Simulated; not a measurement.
**Ionising xenon step by step, Xe to Xe⁹⁺**

Aim: the successive ionisation energies of xenon, each ion in the ground configuration that NIST lists, set against the tabulated values. Each value is a difference of total energies (Δ-SCF).

The numbers are computed with a radial shooting solver on a logarithmic mesh, Libxc functionals (scalar-relativistic Kohn-Sham, PBE, spin-polarised, spherical densities, finite nucleus; open shells are filled with parallel spins first), except any that are marked as measured or tabulated.

## 1. What is computed

- element: xenon (Z = 54)
- charges: 0 to 9
- first configuration: [Xe]
- last configuration: [Kr] 4d9

The outer shells:

Xe
```
[Kr] core
4d [↑↓][↑↓][↑↓][↑↓][↑↓]
5s [↑↓]
5p [↑↓][↑↓][↑↓]
```

Xe⁹⁺
```
[Kr] core
4d [↑↓][↑↓][↑↓][↑↓][↑ ]
```

## 2. Xe, [Xe]

Input:

```text
Z 54
configuration [Xe]
relativity scalar-relativistic
functional pbe,pbe
spin polarised
nucleus finite rms 4.7859 fm
c 137.035999084
```

## 3. Xe⁺, [Kr] 4d10 5s2 5p5

Input: that of step 2 with these lines changed.

```diff
@@ -1,3 +1,3 @@
 Z 54
-configuration [Xe]
+configuration [Kr] 4d10 5s2 5p5
 relativity scalar-relativistic
```

## 4. Xe²⁺, [Kr] 4d10 5s2 5p4

Input:

```text
Z 54
configuration [Kr] 4d10 5s2 5p4 6s0 4f0
relativity scalar-relativistic
functional pbe,pbe
spin polarised
nucleus finite rms 4.7859 fm
c 137.035999084
```

## 5. Xe³⁺, [Kr] 4d10 5s2 5p3

Input:

```text
Z 54
configuration [Kr] 4d10 5s2 5p3
relativity scalar-relativistic
functional pbe,pbe
spin polarised
nucleus finite rms 4.7859 fm
c 137.035999084
```

## 6. Xe⁴⁺, [Kr] 4d10 5s2 5p2

Input:

```text
Z 54
configuration [Kr] 4d10 5s2 5p2
relativity scalar-relativistic
functional pbe,pbe
spin polarised
nucleus finite rms 4.7859 fm
c 137.035999084
```

## 7. Xe⁵⁺, [Kr] 4d10 5s2 5p1

Input:

```text
Z 54
configuration [Kr] 4d10 5s2 5p1
relativity scalar-relativistic
functional pbe,pbe
spin polarised
nucleus finite rms 4.7859 fm
c 137.035999084
```

## 8. Xe⁶⁺, [Kr] 4d10 5s2

Input:

```text
Z 54
configuration [Kr] 4d10 5s2
relativity scalar-relativistic
functional pbe,pbe
spin polarised
nucleus finite rms 4.7859 fm
c 137.035999084
```

## 9. Xe⁷⁺, [Kr] 4d10 5s1

Input: that of step 8 with these lines changed.

```diff
@@ -1,3 +1,3 @@
 Z 54
-configuration [Kr] 4d10 5s2
+configuration [Kr] 4d10 5s1
 relativity scalar-relativistic
```

## 10. Xe⁸⁺, [Kr] 4d10

Input: that of step 9 with these lines changed.

```diff
@@ -1,3 +1,3 @@
 Z 54
-configuration [Kr] 4d10 5s1
+configuration [Kr] 4d10
 relativity scalar-relativistic
```

## 11. Xe⁹⁺, [Kr] 4d9

Input: that of step 10 with these lines changed.

```diff
@@ -1,3 +1,3 @@
 Z 54
-configuration [Kr] 4d10
+configuration [Kr] 4d9 5s0 5p0
 relativity scalar-relativistic
```

What does the calculation give? Wanted: for each run, species; configuration; Δ-SCF; −ε(HOMO); NIST; error.

As calculated:

| species | configuration | Δ-SCF (eV) | −ε(HOMO) (eV) | NIST (eV) | error (%) |
| --- | --- | --- | --- | --- | --- |
| Xe | [Xe] | 12.359 | 8.235 | 12.130 (exp.) | +1.9 |
| Xe⁺ | [Kr] 4d10 5s2 5p5 | 21.105 | 16.626 | 20.975 (semi-emp.) | +0.6 |
| Xe²⁺ | [Kr] 4d10 5s2 5p4 | 30.403 | 25.686 | 31.05 (semi-emp.) | -2.1 |
| Xe³⁺ | [Kr] 4d10 5s2 5p3 | 43.369 | 38.077 | 42.2 (exp.) | +2.8 |
| Xe⁴⁺ | [Kr] 4d10 5s2 5p2 | 54.209 | 48.751 | 54.1 (semi-emp.) | +0.2 |
| Xe⁵⁺ | [Kr] 4d10 5s2 5p1 | 65.296 | 59.738 | 66.70 (exp.) | -2.1 |
| Xe⁶⁺ | [Kr] 4d10 5s2 | 92.544 | 86.172 | 91.6 (semi-emp.) | +1.0 |
| Xe⁷⁺ | [Kr] 4d10 5s1 | 107.02 | 100.43 | 105.98 (exp.) | +1.0 |
| Xe⁸⁺ | [Kr] 4d10 | 179.85 | 167.85 | 179.8 (exp.) | +0.0 |

What this shows: Reference values: NIST Atomic Spectra Database (exp. measured, semi-emp. semi-empirical, theory a theoretical value adopted there). The steepest step, after dividing by the final charge, comes at Xe⁸⁺ in [Kr] 4d10, where the value goes from 107.02 to 179.85 eV. There the highest level belongs to another shell. Against the measured or semi-empirical entries the Δ-SCF values err by +0.4 % on average (signed), at worst +2.8 % (Xe³⁺). Minus the highest eigenvalue gives 67 to 94 % of the Δ-SCF value along the ladder. Open shells are spherical and high-spin; term and fine-structure splittings are not resolved. Spin-orbit splitting is averaged out at the scalar-relativistic level.

**Sources of the measured values.**

From NIST Atomic Spectra Database: ionisation energy of Xe 12.1298 eV; ionisation energy of Xe³⁺ 42.2 ± 0.2 eV; ionisation energy of Xe⁵⁺ 66.703 ± 0.007 eV; ionisation energy of Xe⁷⁺ 105.978 eV; ionisation energy of Xe⁸⁺ 179.84 ± 0.12 eV.

Time and hardware: 10 timed runs behind this took 0.18 to 2.9 s of wall time each (median 0.2 s), on one thread (processor not recorded).
